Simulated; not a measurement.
# C7H18FHfNO: one molecule under many settings

How do the results and run time of C7H18FHfNO respond when the settings are drawn wide?

Method: the settings change from run to run; program: unnamed code, Gaussian basis.

### Step 1. The relaxed structure

An earlier PBE0-D4 in a triple-zeta def2 set relaxation fixed the geometry. Hf takes a core potential in def2 sets; no spin-orbit term is included.

SMILES `C[N](C)[Hf]([OH])([F])[CH2]C(C)(C)C`, 29 atoms, charge 0, spin multiplicity 1.

Atoms are counted from 1 here; the program's logs count them from 0.

Bond lengths: C1–N2 1.443 Å, C1–H12 1.099 Å, C1–H13 1.093 Å, C1–H14 1.100 Å, N2–C3 1.444 Å, N2–Hf4 2.025 Å, C3–H15 1.100 Å, C3–H16 1.099 Å, C3–H17 1.094 Å, Hf4–O5 1.927 Å, Hf4–F6 1.924 Å, Hf4–C7 2.241 Å, O5–H18 0.952 Å, C7–C8 1.535 Å, C7–H19 1.105 Å, C7–H20 1.100 Å, C8–C9 1.527 Å, C8–C10 1.529 Å and more. Angles: N2–C1–H12 111.6°, N2–C1–H13 110.9°, N2–C1–H14 111.5°, H12–C1–H13 107.6°, H12–C1–H14 107.4°, H13–C1–H14 107.6°, C1–N2–C3 112.4°, C1–N2–Hf4 123.9°, C3–N2–Hf4 123.6°, N2–C3–H15 111.7°, N2–C3–H16 111.5°, N2–C3–H17 111.2°, H15–C3–H16 107.4°, H15–C3–H17 107.6°, H16–C3–H17 107.3°, N2–Hf4–O5 109.5°, N2–Hf4–F6 110.5°, N2–Hf4–C7 106.8° and more.

### Step 2. revPBE/def2-SVP

Set apart from the defaults: charge +1, multiplicity 2, a grid of angular degree 47, the search for lower states set to off.

Contents of in.yaml:

```yaml
crystal:
  periodic: [false, false, false]
  atoms:
    - {symbol: C, position_ang: [-2.149348, -2.005477, -0.782480]}
    - {symbol: N, position_ang: [-2.008627, -0.808160, 0.011189]}
    - {symbol: C, position_ang: [-2.221377, -1.051492, 1.418197]}
    - {symbol: Hf, position_ang: [-1.549928, 1.009048, -0.755776]}
    - {symbol: O, position_ang: [-2.158211, 1.108311, -2.581291]}
    - {symbol: F, position_ang: [-2.042328, 2.404368, 0.473652]}
    - {symbol: C, position_ang: [0.681511, 1.088563, -0.946165]}
    - {symbol: C, position_ang: [1.617125, 0.540361, 0.140420]}
    - {symbol: C, position_ang: [1.174723, 1.041825, 1.513549]}
    - {symbol: C, position_ang: [3.050426, 1.008681, -0.115438]}
    - {symbol: C, position_ang: [1.589463, -0.985730, 0.128422]}
    - {symbol: H, position_ang: [-3.146255, -2.453609, -0.664099]}
    - {symbol: H, position_ang: [-2.007460, -1.788451, -1.844748]}
    - {symbol: H, position_ang: [-1.409558, -2.767370, -0.496973]}
    - {symbol: H, position_ang: [-1.475607, -1.749226, 1.826785]}
    - {symbol: H, position_ang: [-3.214538, -1.483620, 1.606225]}
    - {symbol: H, position_ang: [-2.155297, -0.123348, 1.994012]}
    - {symbol: H, position_ang: [-2.576180, 1.428133, -3.373997]}
    - {symbol: H, position_ang: [0.873922, 2.170010, -1.067379]}
    - {symbol: H, position_ang: [0.948610, 0.647660, -1.917829]}
    - {symbol: H, position_ang: [1.866083, 0.715764, 2.296406]}
    - {symbol: H, position_ang: [1.126855, 2.133973, 1.539940]}
    - {symbol: H, position_ang: [0.184163, 0.656991, 1.779744]}
    - {symbol: H, position_ang: [3.114054, 2.100171, -0.088925]}
    - {symbol: H, position_ang: [3.740485, 0.612366, 0.636789]}
    - {symbol: H, position_ang: [3.396145, 0.677645, -1.098593]}
    - {symbol: H, position_ang: [1.920113, -1.372464, -0.839979]}
    - {symbol: H, position_ang: [0.579030, -1.359230, 0.311822]}
    - {symbol: H, position_ang: [2.251994, -1.395695, 0.896521]}
basis:
  gaussian: {orbitals: def2-SVP, final_grid: {core_spheres: 20, valence_spheres: 16, degree: 47}}
total_charge: 1
magnetization: {spin_polarized: true, initial_magnetization: 1}
hamiltonian: {xc: {name: revPBE}}
scf: {lower_state_search: off}
output: {forces: true}
```

Command:

```sh
$ dft run in.yaml --threads 6 --pin off --events-out ev --progress --plain --max-ram 174080MiB --backend cpu
```

Standard output (excerpt; [...] marks lines left out):

```text
Functional definition: revPBE
  name "revPBE"
  cite "Zhang & Yang, Phys. Rev. Lett. 80, 890 (1998) doi:10.1103/PhysRevLett.80.890"
  cite "Perdew, Burke & Ernzerhof, Phys. Rev. Lett. 77, 3865 (1996) doi:10.1103/PhysRevLett.77.3865"
[...]
2927 factors; their error is unknown
[...]
mean field -15097.52287155 eV, -554.8237320608 hartree, gradient 4.1e-6 eV, S^2 0.755127; 0 other end points of the search recorded, 0 dependent functions left out
[...]
reference -15097.52297519 eV, -554.8237358698 hartree; 48, 47 occupied and 214, 215 virtual orbitals, 2927 factors
Total energy: -15097.52297519 eV, -554.8237358698 hartree
Atom 0 at    -2.149348    -2.005477    -0.782480 Å, force     0.037107     0.213717    -0.521437 eV/Å
Atom 1 at    -2.008627    -0.808160     0.011189 Å, force    -0.813383    -1.732943     0.699142 eV/Å
Atom 2 at    -2.221377    -1.051492     1.418197 Å, force    -0.030745     0.527296     0.225676 eV/Å
Atom 3 at    -1.549928     1.009048    -0.755776 Å, force     0.437752     1.499523    -0.787105 eV/Å
Atom 4 at    -2.158211     1.108311    -2.581291 Å, force     0.488596    -0.404383     1.186158 eV/Å
Atom 5 at    -2.042328     2.404368     0.473652 Å, force    -0.029097    -0.111470    -0.107534 eV/Å
Atom 6 at     0.681511     1.088563    -0.946165 Å, force     1.406565     0.630593    -0.194297 eV/Å
[...]
Atom 14 at    -1.475607    -1.749226     1.826785 Å, force     0.313802    -0.400544     0.099245 eV/Å
Atom 15 at    -3.214538    -1.483620     1.606225 Å, force    -0.427221    -0.271062     0.037236 eV/Å
Atom 16 at    -2.155297    -0.123348     1.994012 Å, force     0.007712     0.410460     0.286721 eV/Å
Atom 17 at    -2.576180     1.428133    -3.373997 Å, force    -0.461475     0.369567    -0.858722 eV/Å
Atom 18 at     0.873922     2.170010    -1.067379 Å, force    -0.261597     0.520963    -0.028778 eV/Å
Atom 19 at     0.948610     0.647660    -1.917829 Å, force    -0.339468    -0.345262    -0.597320 eV/Å
Atom 20 at     1.866083     0.715764     2.296406 Å, force     0.263746    -0.138325     0.361842 eV/Å
Atom 21 at     1.126855     2.133973     1.539940 Å, force    -0.016636     0.535066     0.102944 eV/Å
Atom 22 at     0.184163     0.656991     1.779744 Å, force    -0.443530    -0.169480     0.239449 eV/Å
Atom 23 at     3.114054     2.100171    -0.088925 Å, force     0.129217     0.519223     0.019495 eV/Å
Atom 24 at     3.740485     0.612366     0.636789 Å, force     0.175477    -0.272765     0.437922 eV/Å
Atom 25 at     3.396145     0.677645    -1.098593 Å, force     0.244511    -0.136605    -0.453751 eV/Å
Atom 26 at     1.920113    -1.372464    -0.839979 Å, force     0.168970    -0.268754    -0.440223 eV/Å
Atom 27 at     0.579030    -1.359230     0.311822 Å, force    -0.377832    -0.305639     0.150857 eV/Å
Atom 28 at     2.251994    -1.395695     0.896521 Å, force     0.243485    -0.229525     0.331449 eV/Å
Dipole moment:    -0.072020    -0.882489    -0.120997 e Å
Checks for a lower state left out: stability, starts, cluster_reference, orbital_swaps, neighbouring_geometries, increment
```

Wall time 15 s (6 threads of AMD EPYC 7R13, shared host).

Largest force 2.038 eV/Å, ⟨S²⟩ 0.755.

### Step 3. B3LYP/ANO-RCC-VTZP

Set apart from the defaults: atoms shaken by 0.08 Å.

Contents of in.yaml:

```yaml
crystal:
  periodic: [false, false, false]
  atoms:
    - {symbol: C, position_ang: [-2.154080, -2.276223, -0.709140]}
    - {symbol: N, position_ang: [-2.068601, -0.780834, -0.073357]}
    - {symbol: C, position_ang: [-2.311527, -1.006438, 1.421447]}
    - {symbol: Hf, position_ang: [-1.587385, 1.048396, -0.755633]}
    - {symbol: O, position_ang: [-2.212589, 1.134928, -2.513621]}
    - {symbol: F, position_ang: [-1.942778, 2.396145, 0.520836]}
    - {symbol: C, position_ang: [0.865860, 1.121423, -0.902547]}
    - {symbol: C, position_ang: [1.660809, 0.595117, 0.318760]}
    - {symbol: C, position_ang: [1.062987, 1.019275, 1.476469]}
    - {symbol: C, position_ang: [3.124405, 0.972069, -0.118656]}
    - {symbol: C, position_ang: [1.541186, -0.893791, 0.122047]}
    - {symbol: H, position_ang: [-3.165377, -2.503787, -0.647985]}
    - {symbol: H, position_ang: [-1.915298, -1.661025, -1.835575]}
    - {symbol: H, position_ang: [-1.346141, -2.662500, -0.563612]}
    - {symbol: H, position_ang: [-1.479816, -1.773921, 1.873708]}
    - {symbol: H, position_ang: [-3.283805, -1.401513, 1.598209]}
    - {symbol: H, position_ang: [-2.178559, -0.026748, 2.039631]}
    - {symbol: H, position_ang: [-2.636017, 1.512958, -3.568361]}
    - {symbol: H, position_ang: [0.913382, 2.137724, -1.109635]}
    - {symbol: H, position_ang: [0.938168, 0.534420, -1.917265]}
    - {symbol: H, position_ang: [1.888046, 0.731527, 2.269460]}
    - {symbol: H, position_ang: [1.160690, 2.155550, 1.540171]}
    - {symbol: H, position_ang: [0.076747, 0.697187, 1.805688]}
    - {symbol: H, position_ang: [3.415802, 2.243093, -0.136686]}
    - {symbol: H, position_ang: [3.674789, 0.727071, 0.570781]}
    - {symbol: H, position_ang: [3.491078, 0.809211, -0.980023]}
    - {symbol: H, position_ang: [1.942790, -1.350216, -0.716429]}
    - {symbol: H, position_ang: [0.572392, -1.316477, 0.381553]}
    - {symbol: H, position_ang: [2.378707, -1.253960, 0.901421]}
basis:
  gaussian: {orbitals: ANO-RCC-VTZP}
hamiltonian: {xc: {name: B3LYP}}
output: {forces: true}
```

Command:

```sh
$ dft run in.yaml --threads 6 --pin off --events-out ev --progress --plain --max-ram 174080MiB --backend cuda --devices 0, --max-vram 75GiB
```

Standard output (excerpt; [...] marks lines left out):

```text
Functional definition: B3LYP
  name "B3LYP"
  cite "Stephens, Devlin, Chabalowski & Frisch, J. Phys. Chem. 98, 11623 (1994) doi:10.1021/j100096a001"
  cite "Becke, Phys. Rev. A 38, 3098 (1988) doi:10.1103/PhysRevA.38.3098"
  cite "Lee, Yang & Parr, Phys. Rev. B 37, 785 (1988) doi:10.1103/PhysRevB.37.785"
  cite "Vosko, Wilk & Nusair, Can. J. Phys. 58, 1200 (1980) doi:10.1139/p80-159"
[...]
4407 factors; their error is unknown
[...]
mean field -424179.03772838 eV, -15588.2921176396 hartree, gradient 9.8e-6 eV, S^2 0.000000; 0 other end points of the search recorded, 0 dependent functions left out
[...]
reference -424179.03825064 eV, -15588.2921368323 hartree; 78, 78 occupied and 578, 578 virtual orbitals, 4407 factors
Total energy: -424179.03825064 eV, -15588.2921368323 hartree
Relativity: scalar
[...]
Atom 19 at     0.938168     0.534420    -1.917265 Å, force     0.530369     1.013424     1.865930 eV/Å
Atom 20 at     1.888046     0.731527     2.269460 Å, force    -1.907613     0.246670    -0.338515 eV/Å
Atom 21 at     1.160690     2.155550     1.540171 Å, force    -0.702969    -1.203734    -0.007890 eV/Å
Atom 22 at     0.076747     0.697187     1.805688 Å, force     0.243281    -0.220389    -0.397299 eV/Å
Atom 23 at     3.415802     2.243093    -0.136686 Å, force    -1.502351    -2.981679     0.362214 eV/Å
Atom 24 at     3.674789     0.727071     0.570781 Å, force     6.322368    -3.054247     6.973378 eV/Å
Atom 25 at     3.491078     0.809211    -0.980023 Å, force     1.620860    -2.316576    -6.288273 eV/Å
Atom 26 at     1.942790    -1.350216    -0.716429 Å, force     0.326780    -0.193532    -2.203098 eV/Å
Atom 27 at     0.572392    -1.316477     0.381553 Å, force     0.113212     0.112948     0.039352 eV/Å
Atom 28 at     2.378707    -1.253960     0.901421 Å, force    -1.981367    -0.132353    -0.900308 eV/Å
Dipole moment:    -0.388642    -0.295414    -0.414822 e Å
```

It took 37 s on 1 × H100 with 6 threads of AMD EPYC 7R13, shared host; peak host memory 3.1 GiB.

Largest force 14.831 eV/Å, dipole 3.08 D.

[end of part 1 of 2]
